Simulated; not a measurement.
# HfB (Fm-3m): a series of runs

The runs below take HfB through single point, with PBE.

Everything below comes from runs of the program. Logs are shortened: lines on timing, memory, paths and dates and some standing lists are left out, and cuts for length are marked.

## Step 1: The structure

The structure is cubic, space group Fm-3m (No. 225). The conventional cell has a = 4.620 Å, b = 4.620 Å, c = 4.620 Å, α = 90.00°, β = 90.00°, γ = 90.00°. Hf (site symmetry m-3m) has 6 B at 2.31 Å as nearest neighbours. B (site symmetry m-3m) is surrounded by 6 Hf at 2.31 Å.

## Step 2: Single point, PBE

The input, input.yaml:

```yaml
crystal:
  lattice:
    - [0.0, 2.31, 2.31]
    - [2.31, 0.0, 2.31]
    - [2.31, 2.31, 0.0]
  atoms:
    - { symbol: Hf, position: [0.5, 0.5, 0.5] }
    - { symbol: B, position: [0.0, 0.0, 0.0] }
hamiltonian:
  xc: pbe
  pseudopotentials: { kind: paw }
kpoints:
  mp_grid: { grid: [10, 10, 10] }
scf:
  occupations: { method: gaussian, width: 0.025 }
output:
  forces: true
  stress: true
  eigenvalues: true
  write_density: true
  write_potential: true
  elf: true
  volumetric_format: npy
```

Potentials or basis: built-in PAW.

Started as:

```console
$ dft run input.yaml --threads 2 --pin off --max-ram 5632MiB --backend cpu --events-out ev --progress --plain --runs-dir out
```

What it wrote:

```text
Warning: RAYON_NUM_THREADS=2 ignored (pool sized by the plan → 2); use --threads N
Engine: dft, aarch64-unknown-linux-gnu
Pseudopotentials: kind: paw
Pseudopotential: Hf, paw, valence charge 26, recommended cutoff 420 eV (normal), Hf.paw
Pseudopotential: B, paw, valence charge 3, recommended cutoff 420 eV (normal), B.paw
Functional definition: PBE
  parameter kappa = 0.804
  parameter beta = 0.06672455060314922
  exchange = pbe_x(kappa = kappa, mu = beta*pi^2/3)
  correlation = pbe_c(beta = beta)
Crystal: 2 atoms, lattice volume = 24.653 Å³
Basis set: ecut = 420 eV, 531 PW (Γ), exchange–correlation on 48×48×48 points (8 copies of the dense FFT grid, shifted against one another)
Bands: 19, of which v1, the nominal top of the filled ones, is band 15 counted from 1 (14 counted from 0)
Symmetry: 48 space group operations
Space group: Fm-3m (ITA 225), of the structure as read, at distance tolerance 2.9e-5 Å
k-points: 47 of 1000
Non-local potential: Hf, projectors of the file, l = 0: 3, l = 1: 2, l = 2: 2, l = 3: 3
Non-local potential: B, projectors of the file, l = 0: 2, l = 1: 2, l = 2: 1
PAW form: soft (Blöchl's): semilocal exchange-correlation on the pseudo side does not see the compensation charge
PAW one-centre angular grid: Hf, 590 points (default); XC on 64 Gauss nodes
PAW one-centre angular grid: B, 110 points (default); XC on 64 Gauss nodes
Initial density: superposition of atomic densities (neutral atoms: chi_scale 0, normalization atom), corrected by the library's trained network
Initial wavefunctions: pseudopotential atomic-orbital guess
Functional: x = pbe(κ = 0.804, μ = 0.2195149727645171), c = pbe(β = 0.06672455060314922)
SCF iter   1: F=—  HF=-15877.803072 eV  |F-HF|=—  |Δ(HF+E_count)|=         —  Δρ=3.72e-3  dr2=2.72e-3  ethr=1.77e-3  ⟨swp⟩=5.5  Hψ=3784  notcnv=0
preconditioner: auto → none  [insulator: Δε(μ)=0.046 eV  Ē_g=18.108 eV  σ=0.025 eV  W_gap=0.77  n_scr=14 (ndim 8)  ℏωp=38.9 eV  f_vac=0.000  D(μ)=1.71/eV (n_scr^D=14)  ε∞_Penn≈5.6]
SCF iter   2: F=—  HF=-15877.802473 eV  |F-HF|=—  |Δ(HF+E_count)|=   5.99e-4  Δρ=1.57e-3  dr2=3.38e-4  ethr=9.37e-6  ⟨swp⟩=2.4  Hψ=1701  notcnv=0  defer=20
SCF iter   3: F=—  HF=-15877.802496 eV  |F-HF|=—  |Δ(HF+E_count)|=   2.25e-5  Δρ=6.37e-4  dr2=6.88e-5  ethr=1.17e-6  ⟨swp⟩=2.0  Hψ=1490  notcnv=0  defer=20
SCF iter   4: F=—  HF=-15877.802477 eV  |F-HF|=—  |Δ(HF+E_count)|=   1.83e-5  Δρ=1.79e-4  dr2=3.21e-6  ethr=2.37e-7  ⟨swp⟩=2.0  Hψ=1509  notcnv=0  defer=20
SCF iter   5: F=—  HF=-15877.802478 eV  |F-HF|=—  |Δ(HF+E_count)|=   7.36e-7  Δρ=4.26e-5  dr2=1.67e-7  ethr=1.11e-8  ⟨swp⟩=2.2  Hψ=1441  notcnv=0  defer=20
SCF iter   6: F=-15877.802478 eV  HF=-15877.802478 eV  |F-HF|=1.12e-9  |Δ(HF+E_count)|=   1.46e-7  Δρ=5.27e-6  dr2=1.79e-9  ethr=3.45e-10  ⟨swp⟩=10.7  Hψ=6608  notcnv=0
SCF 1 converged in 6 iterations: F = -15877.802478 eV  dr2 = 1.79e-9
SCF converged after 6 iterations
Free energy (F): -15877.802478 eV
Harris-Foulkes:  -15877.802478 eV  (|F-HF|=1.12e-9)
Internal energy: -15877.801819 eV  (E = F + TS)
E sigma→0 (E₀):  -15877.802149 eV
Entropy (-TS):   -0.000659 eV (-0.330 meV/atom)
Fermi energy:    19.640471 eV
--- Per-component energies (eV) ---
  E_band       = 121.059918
  E_kinetic    = 478.863018
  E_local      = -5013.053555  (includes V_loc(G=0)·N_el)
  E_nonlocal   = -1229.741092
  E_hartree    = 2389.096288
  E_xc         = -335.061606
  E_vxc        = -308.197890  (∫ρ·V_xc dr)
  E_paw        = -7008.610304  (= ΣΔE_a)
  E_vpaw       = 1414.998589  (= ΣTr[D̂ρ^β])
  E_aug_tail   = -0.000005  (compensation charges beyond the density's cutoff)
  E_ewald      = -5159.294563
  E_smearing   = -0.000659  (= −TS)
  E_closure    = -0.000000  (closes the sum)
  Σ components = -15877.802478   (vs F -15877.802478, Δ=0.00e0)
--- Forces (eV/Å), atoms counted from 1 ---
  atom   1  Hf     0.00000000     0.00000000    -0.00000000
  atom   2  B     -0.00000000     0.00000000    -0.00000000
  max |Σ_I F_I| component: 3.46e-29 eV/Å
--- Stress (GPa, compression-positive) ---
       29.304946       0.000000       0.000000
        0.000000      29.304946       0.000000
        0.000000      -0.000000      29.304946
  P = ⅓ Tr σ = 29.3049 GPa (293.049 kbar)
--- Band table (eV; the first three rows and the last of 47) ---
  k-point 0: bands = ["-40.2131", "-8.7150", "-8.7150", "-8.7150", "9.7974", "9.7974", "9.7974", "9.7989", "9.8895", "9.8895", "9.8895", "10.0844", "21.8326", "21.8326", "21.8326", "23.6755", "23.6755", "23.6755", "23.8474"]
  k-point 1: bands = ["-40.2088", "-8.7889", "-8.7225", "-8.7225", "9.7927", "9.8033", "9.8034", "9.8034", "9.8835", "9.8835", "9.8898", "10.3747", "20.9474", "21.4879", "21.4879", "22.5797", "22.5797", "24.1158", "25.8613"]
  k-point 2: bands = ["-40.1975", "-8.9775", "-8.7419", "-8.7419", "9.7855", "9.8157", "9.8191", "9.8191", "9.8686", "9.8686", "9.8905", "11.1807", "19.4392", "20.2015", "20.2015", "23.1524", "23.1524", "24.6106", "28.2306"]
  k-point 46: bands = ["-40.1524", "-9.2395", "-9.1150", "-8.9779", "9.8264", "9.8317", "9.8317", "9.8411", "9.8557", "9.8564", "9.8640", "13.8572", "18.3025", "18.4018", "18.6779", "24.2698", "26.0320", "27.5422", "27.6089"]
```

Wall time 0.88 s (2 threads of Arm Neoverse V2, shared host); peak memory 0.3 GiB.

Results:

* Free energy: -15877.8025 eV
* Pressure: 29.3 GPa
* Band gap on the k mesh: none (metal or under the smearing width)

Caveat: the pressure on the cell as given is tens of GPa.

## Step 3: Single point, PBE

Edit input.yaml of step 2 so:

```diff
@@ -14,3 +14,3 @@
 scf:
-  occupations: { method: gaussian, width: 0.025 }
+  occupations: { method: gaussian, width: 0.026 }
 output:
@@ -19,5 +19 @@
   eigenvalues: true
-  write_density: true
-  write_potential: true
-  elf: true
-  volumetric_format: npy
```

Potentials or basis: built-in PAW.

Started as:

```console
$ dft run input.yaml --threads 2 --pin off --max-ram 5632MiB --backend cpu --events-out ev --progress --plain --runs-dir out
```

What it wrote:

```text
Warning: RAYON_NUM_THREADS=2 ignored (pool sized by the plan → 2); use --threads N
[... 9 set-up lines as earlier in the session ...]
Crystal: 2 atoms, lattice volume = 24.653 Å³
Basis set: ecut = 420 eV, 531 PW (Γ), exchange–correlation on 48×48×48 points (8 copies of the dense FFT grid, shifted against one another)
Bands: 19, of which v1, the nominal top of the filled ones, is band 15 counted from 1 (14 counted from 0)
[... 2 set-up lines as earlier in the session ...]
k-points: 47 of 1000
[... 8 set-up lines as earlier in the session ...]
SCF iter   1: F=—  HF=-15877.803094 eV  |F-HF|=—  |Δ(HF+E_count)|=         —  Δρ=3.71e-3  dr2=2.70e-3  ethr=1.77e-3  ⟨swp⟩=5.5  Hψ=3784  notcnv=0
preconditioner: auto → none  [insulator: Δε(μ)=0.046 eV  Ē_g=18.108 eV  σ=0.026 eV  W_gap=0.76  n_scr=14 (ndim 8)  ℏωp=38.9 eV  f_vac=0.000  D(μ)=1.71/eV (n_scr^D=14)  ε∞_Penn≈5.6]
SCF iter   2: F=—  HF=-15877.802500 eV  |F-HF|=—  |Δ(HF+E_count)|=   5.94e-4  Δρ=1.57e-3  dr2=3.36e-4  ethr=9.32e-6  ⟨swp⟩=2.4  Hψ=1685  notcnv=0  defer=19
SCF iter   3: F=—  HF=-15877.802522 eV  |F-HF|=—  |Δ(HF+E_count)|=   2.22e-5  Δρ=6.36e-4  dr2=6.88e-5  ethr=1.16e-6  ⟨swp⟩=2.0  Hψ=1491  notcnv=0  defer=19
SCF iter   4: F=—  HF=-15877.802504 eV  |F-HF|=—  |Δ(HF+E_count)|=   1.78e-5  Δρ=1.79e-4  dr2=3.19e-6  ethr=2.37e-7  ⟨swp⟩=2.0  Hψ=1509  notcnv=0  defer=19
SCF iter   5: F=—  HF=-15877.802505 eV  |F-HF|=—  |Δ(HF+E_count)|=   7.48e-7  Δρ=4.26e-5  dr2=1.67e-7  ethr=1.10e-8  ⟨swp⟩=2.2  Hψ=1442  notcnv=0  defer=19
SCF iter   6: F=-15877.802505 eV  HF=-15877.802505 eV  |F-HF|=1.12e-9  |Δ(HF+E_count)|=   1.47e-7  Δρ=5.27e-6  dr2=1.78e-9  ethr=3.45e-10  ⟨swp⟩=6.9  Hψ=4071  notcnv=0
SCF 1 converged in 6 iterations: F = -15877.802505 eV  dr2 = 1.78e-9
SCF converged after 6 iterations
Free energy (F): -15877.802505 eV
Harris-Foulkes:  -15877.802505 eV  (|F-HF|=1.12e-9)
Internal energy: -15877.801794 eV  (E = F + TS)
E sigma→0 (E₀):  -15877.802149 eV
Entropy (-TS):   -0.000711 eV (-0.356 meV/atom)
Fermi energy:    19.640405 eV
--- Per-component energies (eV) ---
  E_band       = 121.059623
  E_kinetic    = 478.864077
  E_local      = -5013.053937  (includes V_loc(G=0)·N_el)
  E_nonlocal   = -1229.741146
  E_hartree    = 2389.096073
  E_xc         = -335.061847
  E_vxc        = -308.198174  (∫ρ·V_xc dr)
  E_paw        = -7008.610446  (= ΣΔE_a)
  E_vpaw       = 1414.998366  (= ΣTr[D̂ρ^β])
  E_aug_tail   = -0.000005  (compensation charges beyond the density's cutoff)
  E_ewald      = -5159.294563
  E_smearing   = -0.000711  (= −TS)
  E_closure    = 0.000000  (closes the sum)
  Σ components = -15877.802505   (vs F -15877.802505, Δ=0.00e0)
--- Forces (eV/Å), atoms counted from 1 ---
  atom   1  Hf     0.00000000    -0.00000000     0.00000000
  atom   2  B     -0.00000000     0.00000000    -0.00000000
  max |Σ_I F_I| component: 1.03e-28 eV/Å
--- Stress (GPa, compression-positive) ---
       29.308467      -0.000000      -0.000000
        0.000000      29.308467      -0.000000
        0.000000       0.000000      29.308467
  P = ⅓ Tr σ = 29.3085 GPa (293.085 kbar)
--- Band table (eV; the first three rows and the last of 47) ---
  k-point 0: bands = ["-40.2132", "-8.7150", "-8.7150", "-8.7150", "9.7973", "9.7973", "9.7973", "9.7988", "9.8895", "9.8895", "9.8895", "10.0845", "21.8325", "21.8325", "21.8325", "23.6757", "23.6757", "23.6757", "23.8474"]
  k-point 1: bands = ["-40.2089", "-8.7889", "-8.7225", "-8.7225", "9.7926", "9.8033", "9.8033", "9.8033", "9.8834", "9.8834", "9.8897", "10.3748", "20.9474", "21.4879", "21.4879", "22.5798", "22.5798", "24.1160", "25.8614"]
  k-point 2: bands = ["-40.1975", "-8.9775", "-8.7420", "-8.7420", "9.7855", "9.8157", "9.8191", "9.8191", "9.8685", "9.8685", "9.8904", "11.1808", "19.4393", "20.2015", "20.2015", "23.1524", "23.1524", "24.6107", "28.2307"]
  k-point 46: bands = ["-40.1525", "-9.2395", "-9.1151", "-8.9780", "9.8264", "9.8316", "9.8317", "9.8410", "9.8556", "9.8564", "9.8639", "13.8573", "18.3026", "18.4019", "18.6780", "24.2699", "26.0321", "27.5421", "27.6089"]
```

It took 0.7 s on 2 threads of Arm Neoverse V2, shared host; peak memory 0.29 GiB.

What came out:

```yaml
Free_energy: -15877.8025 eV
Pressure: 29.3 GPa
Band_gap_on_the_k_mesh: none (metal or under the smearing width)
```

Levels at points of the mesh, in eV from the Fermi level:
```csv
k point,band 13,band 14,band 15,band 16,band 17,band 18
"(0.00, 0.00, 0.00)",2.19,2.19,2.19,4.04,4.04,4.04
"(0.00, 0.00, -0.50)",-4.01,-1.38,-1.38,6.52,6.52,7.57
"(0.00, -0.50, -0.50)",-1.10,-0.91,2.42,2.42,6.23,7.89
```

Caveat: the pressure on the cell as given is tens of GPa.

## Step 4: Single point, PBE

Edit input.yaml of step 3 so:

```diff
@@ -14,3 +14,3 @@
 scf:
-  occupations: { method: gaussian, width: 0.026 }
+  occupations: { method: gaussian, width: 0.027 }
 output:
@@ -19 +19,5 @@
   eigenvalues: true
+  write_density: true
+  write_potential: true
+  elf: true
+  volumetric_format: npy
```

Potentials or basis: built-in PAW.

Started as:

```console
$ dft run input.yaml --threads 2 --pin off --max-ram 5632MiB --backend cpu --events-out ev --progress --plain --runs-dir out
```

What it wrote:

```text
Warning: RAYON_NUM_THREADS=2 ignored (pool sized by the plan → 2); use --threads N
[... 9 set-up lines as earlier in the session ...]
Crystal: 2 atoms, lattice volume = 24.653 Å³
Basis set: ecut = 420 eV, 531 PW (Γ), exchange–correlation on 48×48×48 points (8 copies of the dense FFT grid, shifted against one another)
Bands: 19, of which v1, the nominal top of the filled ones, is band 15 counted from 1 (14 counted from 0)
[... 2 set-up lines as earlier in the session ...]
k-points: 47 of 1000
[... 8 set-up lines as earlier in the session ...]
SCF iter   1: F=—  HF=-15877.803114 eV  |F-HF|=—  |Δ(HF+E_count)|=         —  Δρ=3.70e-3  dr2=2.69e-3  ethr=1.77e-3  ⟨swp⟩=5.5  Hψ=3789  notcnv=0
preconditioner: auto → none  [insulator: Δε(μ)=0.046 eV  Ē_g=18.108 eV  σ=0.027 eV  W_gap=0.75  n_scr=14 (ndim 8)  ℏωp=38.9 eV  f_vac=0.000  D(μ)=1.71/eV (n_scr^D=14)  ε∞_Penn≈5.6]
SCF iter   2: F=—  HF=-15877.802528 eV  |F-HF|=—  |Δ(HF+E_count)|=   5.86e-4  Δρ=1.57e-3  dr2=3.35e-4  ethr=9.26e-6  ⟨swp⟩=2.4  Hψ=1679  notcnv=0  defer=19
SCF iter   3: F=—  HF=-15877.802549 eV  |F-HF|=—  |Δ(HF+E_count)|=   2.17e-5  Δρ=6.37e-4  dr2=6.92e-5  ethr=1.15e-6  ⟨swp⟩=2.0  Hψ=1490  notcnv=0  defer=19
SCF iter   4: F=—  HF=-15877.802532 eV  |F-HF|=—  |Δ(HF+E_count)|=   1.75e-5  Δρ=1.78e-4  dr2=3.17e-6  ethr=2.39e-7  ⟨swp⟩=2.0  Hψ=1509  notcnv=0  defer=19
SCF iter   5: F=—  HF=-15877.802533 eV  |F-HF|=—  |Δ(HF+E_count)|=   7.91e-7  Δρ=4.25e-5  dr2=1.67e-7  ethr=1.09e-8  ⟨swp⟩=2.3  Hψ=1449  notcnv=0  defer=19
SCF iter   6: F=-15877.802533 eV  HF=-15877.802533 eV  |F-HF|=1.14e-9  |Δ(HF+E_count)|=   1.46e-7  Δρ=5.26e-6  dr2=1.75e-9  ethr=3.45e-10  ⟨swp⟩=10.6  Hψ=6551  notcnv=0
SCF 1 converged in 6 iterations: F = -15877.802533 eV  dr2 = 1.75e-9
SCF converged after 6 iterations
Free energy (F): -15877.802533 eV
Harris-Foulkes:  -15877.802533 eV  (|F-HF|=1.14e-9)
Internal energy: -15877.801769 eV  (E = F + TS)
E sigma→0 (E₀):  -15877.802151 eV
Entropy (-TS):   -0.000764 eV (-0.382 meV/atom)
Fermi energy:    19.640366 eV
--- Per-component energies (eV) ---
  E_band       = 121.059358
  E_kinetic    = 478.865148
  E_local      = -5013.054304  (includes V_loc(G=0)·N_el)
  E_nonlocal   = -1229.741195
  E_hartree    = 2389.095837
  E_xc         = -335.062090
  E_vxc        = -308.198461  (∫ρ·V_xc dr)
  E_paw        = -7008.610596  (= ΣΔE_a)
  E_vpaw       = 1414.998130  (= ΣTr[D̂ρ^β])
  E_aug_tail   = -0.000005  (compensation charges beyond the density's cutoff)
  E_ewald      = -5159.294563
  E_smearing   = -0.000764  (= −TS)
  E_closure    = -0.000000  (closes the sum)
  Σ components = -15877.802533   (vs F -15877.802533, Δ=0.00e0)
--- Forces (eV/Å), atoms counted from 1 ---
  atom   1  Hf     0.00000000    -0.00000000     0.00000000
  atom   2  B     -0.00000000     0.00000000     0.00000000
  max |Σ_I F_I| component: 6.15e-29 eV/Å
--- Stress (GPa, compression-positive) ---
       29.312009       0.000000       0.000000
       -0.000000      29.312009      -0.000000
       -0.000000       0.000000      29.312009
  P = ⅓ Tr σ = 29.3120 GPa (293.120 kbar)
--- Band table (eV; the first three rows and the last of 47) ---
  k-point 0: bands = ["-40.2132", "-8.7151", "-8.7151", "-8.7151", "9.7973", "9.7973", "9.7973", "9.7988", "9.8894", "9.8894", "9.8894", "10.0846", "21.8325", "21.8325", "21.8325", "23.6759", "23.6759", "23.6759", "23.8474"]
  k-point 1: bands = ["-40.2089", "-8.7890", "-8.7225", "-8.7225", "9.7926", "9.8032", "9.8033", "9.8033", "9.8834", "9.8834", "9.8897", "10.3749", "20.9475", "21.4880", "21.4880", "22.5798", "22.5798", "24.1161", "25.8615"]
  k-point 2: bands = ["-40.1976", "-8.9775", "-8.7420", "-8.7420", "9.7855", "9.8156", "9.8191", "9.8191", "9.8685", "9.8685", "9.8904", "11.1809", "19.4393", "20.2016", "20.2016", "23.1524", "23.1524", "24.6108", "28.2308"]
  k-point 46: bands = ["-40.1525", "-9.2396", "-9.1151", "-8.9780", "9.8263", "9.8316", "9.8316", "9.8410", "9.8556", "9.8564", "9.8639", "13.8575", "18.3026", "18.4019", "18.6781", "24.2700", "26.0321", "27.5421", "27.6089"]
```

Wall time 0.88 s (2 threads of Arm Neoverse V2, shared host); peak memory 0.3 GiB.

What came out:

```
Free energy            : -15877.8025 eV
Pressure               : 29.3 GPa
Band gap on the k mesh : none (metal or under the smearing width)
```

Caveat: the pressure on the cell as given is tens of GPa.

## Step 5: Single point, PBE

Edit input.yaml of step 4 so:

```diff
@@ -14,3 +14,3 @@
 scf:
-  occupations: { method: gaussian, width: 0.027 }
+  occupations: { method: gaussian, width: 0.028 }
 output:
@@ -19,5 +19 @@
   eigenvalues: true
-  write_density: true
-  write_potential: true
-  elf: true
-  volumetric_format: npy
```

Started as:

```console
$ dft run input.yaml --threads 2 --pin off --max-ram 5632MiB --backend cpu --events-out ev --progress --plain --runs-dir out
```

It took 0.68 s on 2 threads of Arm Neoverse V2, shared host; peak memory 0.29 GiB.

Results (log left out):

```
Free energy            : -15877.8026 eV
Pressure               : 29.3 GPa
Band gap on the k mesh : none (metal or under the smearing width)
```

Levels at points of the mesh, in eV from the Fermi level:
```tsv
k point	band 12	band 13	band 14	band 15	band 16	band 17	band 18	band 19
(0.00, 0.00, 0.00)	-9.56	2.19	2.19	2.19	4.04	4.04	4.04	4.21
(0.00, 0.00, -0.50)	-5.01	-4.01	-1.38	-1.38	6.52	6.52	7.57	8.51
(0.00, -0.50, -0.50)	-6.74	-1.10	-0.91	2.42	2.42	6.23	7.89	7.89
```

Caveat: the pressure on the cell as given is tens of GPa.

## Step 6: The runs side by side

| smearing | gap on the mesh (eV) | pressure (GPa) |
| --- | --- | --- |
| gaussian 0.025 eV | none | 29.3 |
| gaussian 0.026 eV | none | 29.3 |
| gaussian 0.027 eV | none | 29.3 |
| gaussian 0.028 eV | none | 29.3 |

Alike in all rows: task single point; level PBE; potentials or basis built-in PAW; no spin polarisation; cell as given; k mesh 10 × 10 × 10; cutoff (eV) 420.

Every run on the cell as given and a fine mesh finds a metal.

Caveats: the pressure on the cell as given is tens of GPa.

Total energies depend on the potentials used, so only differences within one code and one set of settings carry meaning.
